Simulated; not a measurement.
**SiH3 on Ru (001)**

This session takes Ru and sets out to cut and relax a (001) slab, then compare the adsorption sites of SiH3.

Computed with an electronic-structure code (DFT PBE, scalar-relativistic, plane waves, PAW, unless a step's input says otherwise).

2 further runs of the same task are left out: 2 set aside as unsound or not needed.

**1. The system as given**

Symmetry: P6_3/mmc, No. 194, hexagonal system. Conventional cell: a = 2.720 Å, b = 2.720 Å, c = 4.297 Å, α = 90.00°, β = 90.00°, γ = 120.00°. Around Ru (site symmetry -6m2) lie 12 Ru at 2.66 to 2.72 Å.

Structure file:

```xyz
2
Lattice="2.7200 0.0000 0.0000 -1.3600 2.3556 0.0000 0.0000 0.0000 4.2968" Properties=species:S:1:pos:R:3 pbc="T T T"
Ru    0.0000    1.5704    1.0742
Ru    1.3600    0.7852    3.2226
```

This cell was relaxed beforehand with the same method: volume 13.77 Å³/atom, gap on the mesh none (metal).

**2. The slab**

Planes are indexed in the bulk's conventional cell (P6_3/mmc (No. 194)), a = 2.720 Å, b = 2.720 Å, c = 4.297 Å, α = 90.00°, β = 90.00°, γ = 120.00°.

A (001) slab, 6.4 Å thick as cut, with 17 Å of vacuum, in a 2×2 surface cell; its outer planes are Ru (top) and Ru (bottom).

The slab as cut. Layers, bottom to top:

| plane | atoms per cell | height over the lowest (Å) |
| --- | --- | --- |
| 1 | Ru4 | 0.00 |
| 2 | Ru4 | 2.15 |
| 3 | Ru4 | 4.30 |
| 4 | Ru4 | 6.45 |

**3. The clean surface, relaxed**

Contents of input.yaml:

```yaml
crystal:
  lattice:
    - [5.4400501815, 0.0, 0.0]
    - [-2.7200250907, 4.711221655, 0.0]
    - [0.0, 0.0, 23.4451542447]
  atoms:
    - { symbol: Ru, position: [0.3333333333, 0.1666666667, 0.3625482653] }
    - { symbol: Ru, position: [0.3333333333, 0.6666666667, 0.3625482653] }
    - { symbol: Ru, position: [0.8333333333, 0.1666666667, 0.3625482653] }
    - { symbol: Ru, position: [0.8333333333, 0.6666666667, 0.3625482653] }
    - { symbol: Ru, position: [0.1666666667, 0.3333333333, 0.4541827551] }
    - { symbol: Ru, position: [0.1666666667, 0.8333333333, 0.4541827551] }
    - { symbol: Ru, position: [0.6666666667, 0.3333333333, 0.4541827551] }
    - { symbol: Ru, position: [0.6666666667, 0.8333333333, 0.4541827551] }
    - { symbol: Ru, position: [0.3333333333, 0.1666666667, 0.5458172449] }
    - { symbol: Ru, position: [0.3333333333, 0.6666666667, 0.5458172449] }
    - { symbol: Ru, position: [0.8333333333, 0.1666666667, 0.5458172449] }
    - { symbol: Ru, position: [0.8333333333, 0.6666666667, 0.5458172449] }
    - { symbol: Ru, position: [0.1666666667, 0.3333333333, 0.6374517347] }
    - { symbol: Ru, position: [0.1666666667, 0.8333333333, 0.6374517347] }
    - { symbol: Ru, position: [0.6666666667, 0.3333333333, 0.6374517347] }
    - { symbol: Ru, position: [0.6666666667, 0.8333333333, 0.6374517347] }
basis:
  ecutwfc: 420
kpoints:
  mp_grid: { grid: [6, 6, 1] }
hamiltonian:
  xc: pbe
scf:
  occupations: { method: gaussian, width: 0.1 }
output:
  forces: true
  eigenvalues: true
  write_density: true
  write_potential: true
  elf: true
  volumetric_format: npy
relax:
  adjacent_minimum: "off"
  f_tol: 0.03
  max_steps: 70
  constraints: [{ sites: [0, 1, 2, 3, 4, 5, 6, 7] }]
efield:
  axis: 3
  dipole_correction: true
  ramp_width: 0.04
```

Command:

```console
dft run input.yaml --threads 4 --pin off --max-ram 10240MiB --backend cpu --events-out ev --progress --plain --runs-dir out
```

Standard output:

```text
Warning: RAYON_NUM_THREADS=4 ignored (pool sized by the plan → 4); use --threads N
Engine: dft, aarch64-unknown-linux-gnu
Pseudopotentials: kind: paw
Pseudopotential: Ru, paw, valence charge 16, recommended cutoff 420 eV (normal), Ru.paw
Functional definition: PBE
  parameter kappa = 0.804
  parameter beta = 0.06672455060314922
  exchange = pbe_x(kappa = kappa, mu = beta*pi^2/3)
  correlation = pbe_c(beta = beta)
Crystal: 16 atoms, lattice volume = 600.882 Å³
Basis set: ecut = 420 eV, 11629 PW (Γ), exchange–correlation on 80×80×320 points (8 copies of the dense FFT grid, shifted against one another)
Bands: 154, of which v1, the nominal top of the filled ones, is band 128 counted from 1 (127 counted from 0)
Symmetry: 24 space group operations
k-points: 7 of 36 (time reversal used)
Non-local potential: Ru, projectors of the file, l = 0: 3, l = 1: 2, l = 2: 2, l = 3: 1
PAW form: soft (Blöchl's): semilocal exchange-correlation on the pseudo side does not see the compensation charge
PAW one-centre angular grid: Ru, 590 points (default); XC on 64 Gauss nodes
Initial density: superposition of atomic densities (neutral atoms: chi_scale 0, normalization atom), corrected by the library's trained network
Initial wavefunctions: pseudopotential atomic-orbital guess
Functional: x = pbe(κ = 0.804, μ = 0.2195149727645171), c = pbe(β = 0.06672455060314922)
SCF iter   1: F=—  HF=-94050.411699 eV  |F-HF|=—  |Δ(HF+E_count)|=         —  Δρ=8.07e-3  dr2=1.43e0  ethr=1.77e-3  p=-0.000 e·Å  D=-1.44e-13 V/Å  ΔV_dip=0.00 eV  dr2_dipole=2.80e-7  V_vac-E_F(+/−)=4.78/4.78 eV  ⟨swp⟩=7.0  Hψ=4429  notcnv=0
efield: sawtooth ramp at fractional position 0.9800 (placed from the atoms, in the widest stretch of the axis that holds none; the zero of the levels goes with the place), width 0.0400; the density the first Hamiltonian is built on has a dipole p = -0.000 e·Å; the dipole correction subtracts the counter field D = -1.44e-13 V/Å, which shifts the + side's vacuum level by +0.00 eV against the − side's; the planar-averaged density in the ramp window peaks in size at 5.4e-6 e/Å³
preconditioner: auto → LDOS  [metal: Δε(μ)=0.006 eV  Ē_g=4.200 eV  σ=0.100 eV  W_gap=0.03  n_scr=124 (ndim 8)  ℏωp=17.1 eV  f_vac=0.569  D(μ)=17.92/eV (n_scr^D=112)  β→1.0]
SCF iter   2: F=—  HF=-94050.409840 eV  |F-HF|=—  |Δ(HF+E_count)|=   1.86e-3  Δρ=4.45e-3  dr2=2.83e-1  ethr=5.57e-4  p=0.000 e·Å  D=3.34e-5 V/Å  ΔV_dip=-0.00 eV  dr2_dipole=3.59e-7  V_vac-E_F(+/−)=4.98/4.98 eV  ⟨swp⟩=1.3  Hψ=1255  notcnv=0  defer=19
SCF iter   3: F=—  HF=-94050.392889 eV  |F-HF|=—  |Δ(HF+E_count)|=   1.70e-2  Δρ=8.10e-4  dr2=4.51e-3  ethr=1.10e-4  p=0.000 e·Å  D=9.53e-6 V/Å  ΔV_dip=-0.00 eV  dr2_dipole=7.18e-10  V_vac-E_F(+/−)=5.03/5.04 eV  ⟨swp⟩=2.0  Hψ=1169  notcnv=0  defer=19
SCF iter   4: F=—  HF=-94050.393702 eV  |F-HF|=—  |Δ(HF+E_count)|=   8.13e-4  Δρ=1.96e-4  dr2=4.44e-4  ethr=1.76e-6  p=0.000 e·Å  D=5.49e-6 V/Å  ΔV_dip=-0.00 eV  dr2_dipole=2.91e-11  V_vac-E_F(+/−)=5.06/5.06 eV  ⟨swp⟩=2.3  Hψ=1684  notcnv=0  defer=15
SCF iter   5: F=—  HF=-94050.393671 eV  |F-HF|=—  |Δ(HF+E_count)|=   3.11e-5  Δρ=6.05e-5  dr2=7.13e-5  ethr=1.74e-7  p=0.000 e·Å  D=2.09e-6 V/Å  ΔV_dip=-0.00 eV  dr2_dipole=9.26e-12  V_vac-E_F(+/−)=5.08/5.08 eV  ⟨swp⟩=2.3  Hψ=1585  notcnv=0  defer=12
SCF iter   6: F=—  HF=-94050.393671 eV  |F-HF|=—  |Δ(HF+E_count)|=   4.27e-7  Δρ=4.98e-5  dr2=2.99e-5  ethr=8.79e-9  p=0.000 e·Å  D=6.78e-7 V/Å  ΔV_dip=-0.00 eV  dr2_dipole=8.41e-12  V_vac-E_F(+/−)=5.09/5.09 eV  ⟨swp⟩=20.9  Hψ=12408  notcnv=0
SCF iter   7: F=-94050.393668 eV  HF=-94050.393667 eV  |F-HF|=1.55e-6  |Δ(HF+E_count)|=   4.61e-6  Δρ=1.21e-5  dr2=8.44e-7  ethr=8.79e-9  p=0.000 e·Å  D=2.87e-7 V/Å  ΔV_dip=-0.00 eV  dr2_dipole=3.66e-14  V_vac-E_F(+/−)=5.09/5.09 eV  ⟨swp⟩=14.9  Hψ=11084  notcnv=0
SCF 1 converged in 7 iterations: F = -94050.393668 eV  dr2 = 8.44e-7
relax step   1: F+E_penalty+E_count = -94050.39366809 eV  Δ(F+E_penalty+E_count) = +0.000e0 eV  max|allowed force component| = 6.651e-1 eV/Å  Δτ_max = 0.0000 Å  (7 SCF iters, dr2 threshold 2.25e-5 eV, accepted)
[... 13 lines left out ...]
relax step   2: F+E_penalty+E_count = -94050.43272715 eV  Δ(F+E_penalty+E_count) = -3.906e-2 eV  max|allowed force component| = 5.643e-1 eV/Å  Δτ_max = 0.1470 Å  (7 SCF iters, dr2 threshold 2.76e-5 eV, accepted)
[... 10 lines left out ...]
relax step   3: F+E_penalty+E_count = -94050.49560265 eV  Δ(F+E_penalty+E_count) = -6.288e-2 eV  max|allowed force component| = 3.357e-2 eV/Å  Δτ_max = 0.0644 Å  (6 SCF iters, dr2 threshold 1.99e-5 eV, accepted)
[... 9 lines left out ...]
relax step   4: F+E_penalty+E_count = -94050.49582432 eV  Δ(F+E_penalty+E_count) = -2.217e-4 eV  max|allowed force component| = 6.664e-4 eV/Å  Δτ_max = 0.0037 Å  (6 SCF iters, accepted)
WARN: The input density's exchange-correlation potential varies sharply where the density is thin. Do not read a vacuum level from v_tot or v_xc, or from such a field of the output density. On a cell that repeats whose density bears no net charge and no dipole along the vacuum's axis use v_es (v_loc + v_h of the components); under efield.dipole_correction with no amplitude use v_es + v_field, which holds any external_charges[].barrier, or the levels of the report's work_function block, which leave it out; under a non-zero efield.amplitude the vacuum is tilted and has no level; on a cell that repeats and bears such a dipole with no correction it is tilted too, and efield.dipole_correction with no amplitude gives each side of its ramp a level where efield: is served; in a cell that repeats whose density bears a net charge (total_charge, or a fill off its count) it is curved and has none; of a slab under crystal.periodic whose density bears no net charge use v_es, which has a level on each side, short of where the two are joined; of another it falls or rises all the way out and has none; of a slab beside external_charges read slab_vacuum_level instead, which it has where they leave it neutral. The grid or the basis barely resolves most such structure, and the values can differ between equally converged runs; as a rule a tighter scf.convergence.dr2_threshold does not remove it. Where the density itself ripples (under the LDA too) a higher basis.ecutwfc lessens it. The files hold the spikes' plane waves up to the density's cutoff. Files: v_tot and the like, and their columns of v_z.tsv (output.write_potential); v_xc and the like, and their columns of v_comp_z.tsv (output.write_potential_components); where files of the output density stand in their place, no point of their own thin density is over the threshold below, and this is of outcome.potential() and, of a run that writes arrays (npy), the arrays of these names. Measured: with its Gaussian average of σ = 0.25 Å subtracted twice, the exchange-correlation potential is over 0.1 eV at 24 of the grid points where the equally averaged density (valence and model cores) is under 1e-3 e/Å³, and 0.123 eV at the most among them, at an averaged density of 2.2e-7 e/Å³. See output.write_potential in the manual, Limitations
SCF converged after 6 iterations
Free energy (F): -94050.495824 eV
Harris-Foulkes:  -94050.495824 eV  (|F-HF|=2.22e-8)
Internal energy: -94050.397392 eV  (E = F + TS)
E sigma→0 (E₀):  -94050.446608 eV
Entropy (-TS):   -0.098433 eV (-6.152 meV/atom)
Fermi energy:    5.338365 eV
Dipole field:    D = 0.001528 V/Å  (p = 0.005075 e·Å, saw-weighted, corrected)
Work function:   Φ+ = 5.0347 eV   Φ− = 5.0705 eV
Levels:          The Fermi level and band energies are counted from a zero that moves with the ramp; work functions are not
--- Per-component energies (eV) ---
  E_band       = -5452.629582
  E_kinetic    = 8205.431199
  E_local      = -396284.283220  (includes V_loc(G=0)·N_el)
  E_nonlocal   = 5495.675215
  E_hartree    = 192243.794487
  E_xc         = -3033.861505
  E_vxc        = -3806.938100  (∫ρ·V_xc dr)
  E_paw        = -55373.622861  (= ΣΔE_a)
  E_vpaw       = -3550.139937  (= ΣTr[D̂ρ^β])
  E_aug_tail   = -0.002994  (compensation charges beyond the density's cutoff)
  E_efield     = 0.000004  (sawtooth field / dipole correction)
  E_vefield    = 0.008479  (∫n·V_field dr)
  E_ewald      = 154696.472283
  E_smearing   = -0.098433  (= −TS)
  E_closure    = -0.000000  (closes the sum)
  Σ components = -94050.495824   (vs F -94050.495824, Δ=0.00e0)
--- Forces (eV/Å), atoms counted from 1 ---
  atom   1  Ru    -0.00000000     0.00000000     0.62319874
  atom   2  Ru    -0.00000000     0.00000000     0.62319874
  atom   3  Ru    -0.00000000    -0.00000000     0.62319874
  atom   4  Ru    -0.00000000     0.00000000     0.62319874
  atom   5  Ru     0.00000000    -0.00000000    -0.62267337
  atom   6  Ru     0.00000000     0.00000000    -0.62267337
  atom   7  Ru     0.00000000     0.00000000    -0.62267337
  atom   8  Ru     0.00000000     0.00000000    -0.62267337
  atom   9  Ru     0.00000000    -0.00000000    -0.00066641
  atom  10  Ru     0.00000000    -0.00000000    -0.00066641
  atom  11  Ru     0.00000000     0.00000000    -0.00066641
  atom  12  Ru     0.00000000     0.00000000    -0.00066641
  atom  13  Ru    -0.00000000    -0.00000000     0.00012150
  atom  14  Ru    -0.00000000     0.00000000     0.00012150
  atom  15  Ru    -0.00000000    -0.00000000     0.00012150
  atom  16  Ru    -0.00000000    -0.00000000     0.00012150
  max |Σ_I F_I| component: 7.82e-5 eV/Å
--- Band table (eV; the first three rows and the last of 7) ---
  k-point 0: bands = ["-67.8944", "-67.7788", "-67.7641", "-67.7641", "-67.7641", "-67.6987", "-67.6987", "-67.6987", "-67.3759", "-67.3139", "-67.2846", "-67.2846", "-67.2846", "-67.2198", "-67.2198", "-67.2198", "-38.2579", "-38.2579", "-38.2579", "-38.2373", "-38.1842", "-38.1842", "-38.1842", "-37.8877", "-37.8877", "-37.8877", "-37.7852", "-37.7847", "-37.7847", "-37.7847", "-37.6715", "-37.6715", "-37.6715", "-37.5392", "-37.5392", "-37.5392", "-37.5208", "-37.5208", "-37.5208", "-37.4724", "-37.4724", "-37.4382", "-37.4382", "-37.4382", "-37.3692", "-37.3692", "-37.2693", "-37.2490", "-37.2490", "-37.2490", "-37.1887", "-37.1887", "-37.1887", "-37.1477", "-37.1170", "-37.1170", "-37.1170", "-37.0554", "-37.0554", "-37.0554", "-36.9604", "-36.9604", "-36.8954", "-36.8954", "-2.1183", "-0.9193", "-0.6833", "-0.6833", "-0.6833", "-0.5833", "-0.5833", "-0.5833", "-0.5002", "-0.4176", "-0.4176", "-0.4176", "-0.1483", "0.3990", "0.3990", "0.3990", "0.8266", "0.8266", "0.8266", "0.9247", "0.9247", "0.9247", "1.6059", "1.6059", "1.6059", "2.5052", "2.5052", "2.6169", "2.6169", "2.6169", "2.6850", "2.6850", "2.8006", "2.8091", "2.8091", "2.8091", "2.9006", "3.2864", "3.2864", "3.4333", "3.4333", "3.6423", "3.8634", "3.8634", "3.8634", "3.9967", "3.9967", "3.9967", "4.3452", "4.3452", "4.3452", "4.4954", "4.4954", "5.4815", "5.4815", "5.4815", "5.4817", "5.4993", "5.4993", "5.5202", "5.5202", "5.5202", "6.3027", "6.3027", "6.3909", "6.3909", "6.3909", "6.4980", "6.4980", "6.5544", "6.6884", "6.6884", "6.6884", "6.7101", "6.7101", "6.7101", "6.8984", "6.8984", "6.8984", "7.2919", "7.2919", "7.2919", "7.3534", "7.3534", "7.3534", "7.7607", "7.7607", "7.7607", "8.5550", "8.5550"]
[... 3 lines left out ...]
--- Relaxed structure (4 steps of the walk, 4 accepted, 0 SCFs on fresh bases) ---
  F+E_penalty+E_count = -94050.49582432 eV   max|allowed force component| = 6.664e-4 eV/Å
  atoms:
    - { symbol: Ru, position: [0.3333333333333334, 0.16666666666666666, 0.36254826530000006] }
    - { symbol: Ru, position: [0.3333333333333334, 0.6666666666666666, 0.36254826530000006] }
    - { symbol: Ru, position: [0.8333333333333333, 0.16666666666666663, 0.36254826530000006] }
    - { symbol: Ru, position: [0.8333333333333334, 0.6666666666666666, 0.36254826530000006] }
    - { symbol: Ru, position: [0.16666666666666669, 0.33333333333333337, 0.45418275510000006] }
    - { symbol: Ru, position: [0.16666666666666666, 0.8333333333333334, 0.45418275510000006] }
    - { symbol: Ru, position: [0.6666666666666667, 0.33333333333333337, 0.45418275510000006] }
    - { symbol: Ru, position: [0.6666666666666667, 0.8333333333333335, 0.45418275510000006] }
    - { symbol: Ru, position: [0.3333333333333334, 0.16666666666666666, 0.5454930249136831] }
    - { symbol: Ru, position: [0.3333333333333334, 0.6666666666666666, 0.5454930249136831] }
    - { symbol: Ru, position: [0.8333333333333333, 0.16666666666666663, 0.5454930249136831] }
    - { symbol: Ru, position: [0.8333333333333334, 0.6666666666666666, 0.5454930249136831] }
    - { symbol: Ru, position: [0.16666666666666669, 0.33333333333333337, 0.6340821052918033] }
    - { symbol: Ru, position: [0.16666666666666666, 0.8333333333333334, 0.6340821052918033] }
    - { symbol: Ru, position: [0.6666666666666667, 0.33333333333333337, 0.6340821052918033] }
    - { symbol: Ru, position: [0.6666666666666667, 0.8333333333333335, 0.6340821052918033] }
```

Wall time 95 s (4 threads of Arm Neoverse V1, shared host); peak memory 2 GiB.

The steps of the relaxation:

```csv
step,energy from step 1 (eV/cell),largest force component (eV/Å)
1,0.0000,0.6651
2,-0.0391,0.5643
3,-0.1019,0.0336
4,-0.1022,0.0007
```

Step 1 is the start.

The cell repeats along c, and a dipole correction in the vacuum removes the field between the copies.

Atoms 1, 2, 3, 4, 5, 6, 7, 8 (counted from 1; the input counts from 0) are held at their places.

This gives work function 5.03 eV (top face), 5.07 eV (bottom face); dipole along +c 0.005 e·Å per cell.

Plane-averaged electrostatic potential energy of an electron across the slab, counted from the Fermi level:

z (Å), V (eV) and a bar:
```
     2.64       5.07 ##############################
     2.93       5.07 ##############################
     3.52       5.07 ##############################
     3.81       5.07 ##############################
     4.10       5.07 ##############################
     4.40       5.07 ##############################
     4.98       5.06 ##############################
     5.28       5.05 ##############################
     5.57       5.03 ##############################
     5.86       4.99 ##############################
     6.45       4.72 ##############################
     6.74       4.33 #############################
     7.03       3.53 #############################
     7.33       1.84 ###########################
     7.91     -11.41 ###############
     8.21     -22.79 #####
     8.50     -27.91 
     9.08     -11.69 ###############
     9.38      -2.98 #######################
     9.67      -1.97 ########################
     9.96      -8.33 ##################
    10.55     -27.77 
    10.84     -26.07 ##
    11.14     -16.08 ###########
    11.43      -5.43 ####################
    12.02      -5.67 ####################
    12.31     -16.43 ##########
    12.60     -26.29 #
    12.89     -27.73 
    13.48      -8.31 ##################
    13.77      -2.55 #######################
    14.07      -4.95 #####################
    14.36     -15.04 ############
    14.95     -27.56 
    15.24     -20.09 #######
    15.53      -8.40 ##################
    16.12       2.37 ############################
    16.41       3.76 #############################
    16.70       4.42 #############################
    17.00       4.74 ##############################
    17.58       4.97 ##############################
    17.88       5.00 ##############################
    18.17       5.02 ##############################
    18.46       5.03 ##############################
    19.05       5.03 ##############################
    19.34       5.03 ##############################
    19.64       5.03 ##############################
    19.93       5.03 ##############################
    20.51       5.03 ##############################
    20.81       5.03 ##############################
```

Density in a lattice plane of the grid's cell (edges 5.44 and 23.45 Å, at 0.167 of the third edge), which holds Ru.

Ten even steps from '0' (0.00 e/Å³) to '9' (9.90 e/Å³):
```
000000
000000
000000
000000
000000
000000
000000
000000
119119
000000
110110
001001
008008
000000
000000
000000
000000
000000
000000
000000
```
Columns run along the first of these edges and rows up along the second, over one cell in 6 and 20 even steps from the bottom left corner. Atoms in the plane (fractional): Ru at (0.33, 0.36), Ru at (0.83, 0.36), Ru at (0.33, 0.55), Ru at (0.83, 0.55).

ELF in the same plane.

Values, 12 rows by 6 columns:
```
0.00 0.00 0.00 0.00 0.00 0.00
0.00 0.00 0.00 0.00 0.00 0.00
0.03 0.03 0.04 0.03 0.03 0.04
0.23 0.24 0.37 0.23 0.24 0.37
0.27 0.27 0.36 0.27 0.27 0.36
0.30 0.30 0.22 0.30 0.30 0.22
0.26 0.26 0.28 0.26 0.26 0.28
0.24 0.25 0.60 0.24 0.25 0.60
0.04 0.04 0.02 0.04 0.04 0.02
0.00 0.00 0.00 0.00 0.00 0.00
0.00 0.00 0.00 0.00 0.00 0.00
0.00 0.00 0.00 0.00 0.00 0.00
```
Columns run along the first of these edges and rows up along the second, over one cell in 6 and 12 even steps from the bottom left corner. Atoms in the plane (fractional): Ru at (0.33, 0.36), Ru at (0.83, 0.36), Ru at (0.33, 0.55), Ru at (0.83, 0.55).

Both are smooth fields of the valence electrons: close to the nuclei they are not physical.

(Part 1 of 3 ends here.)
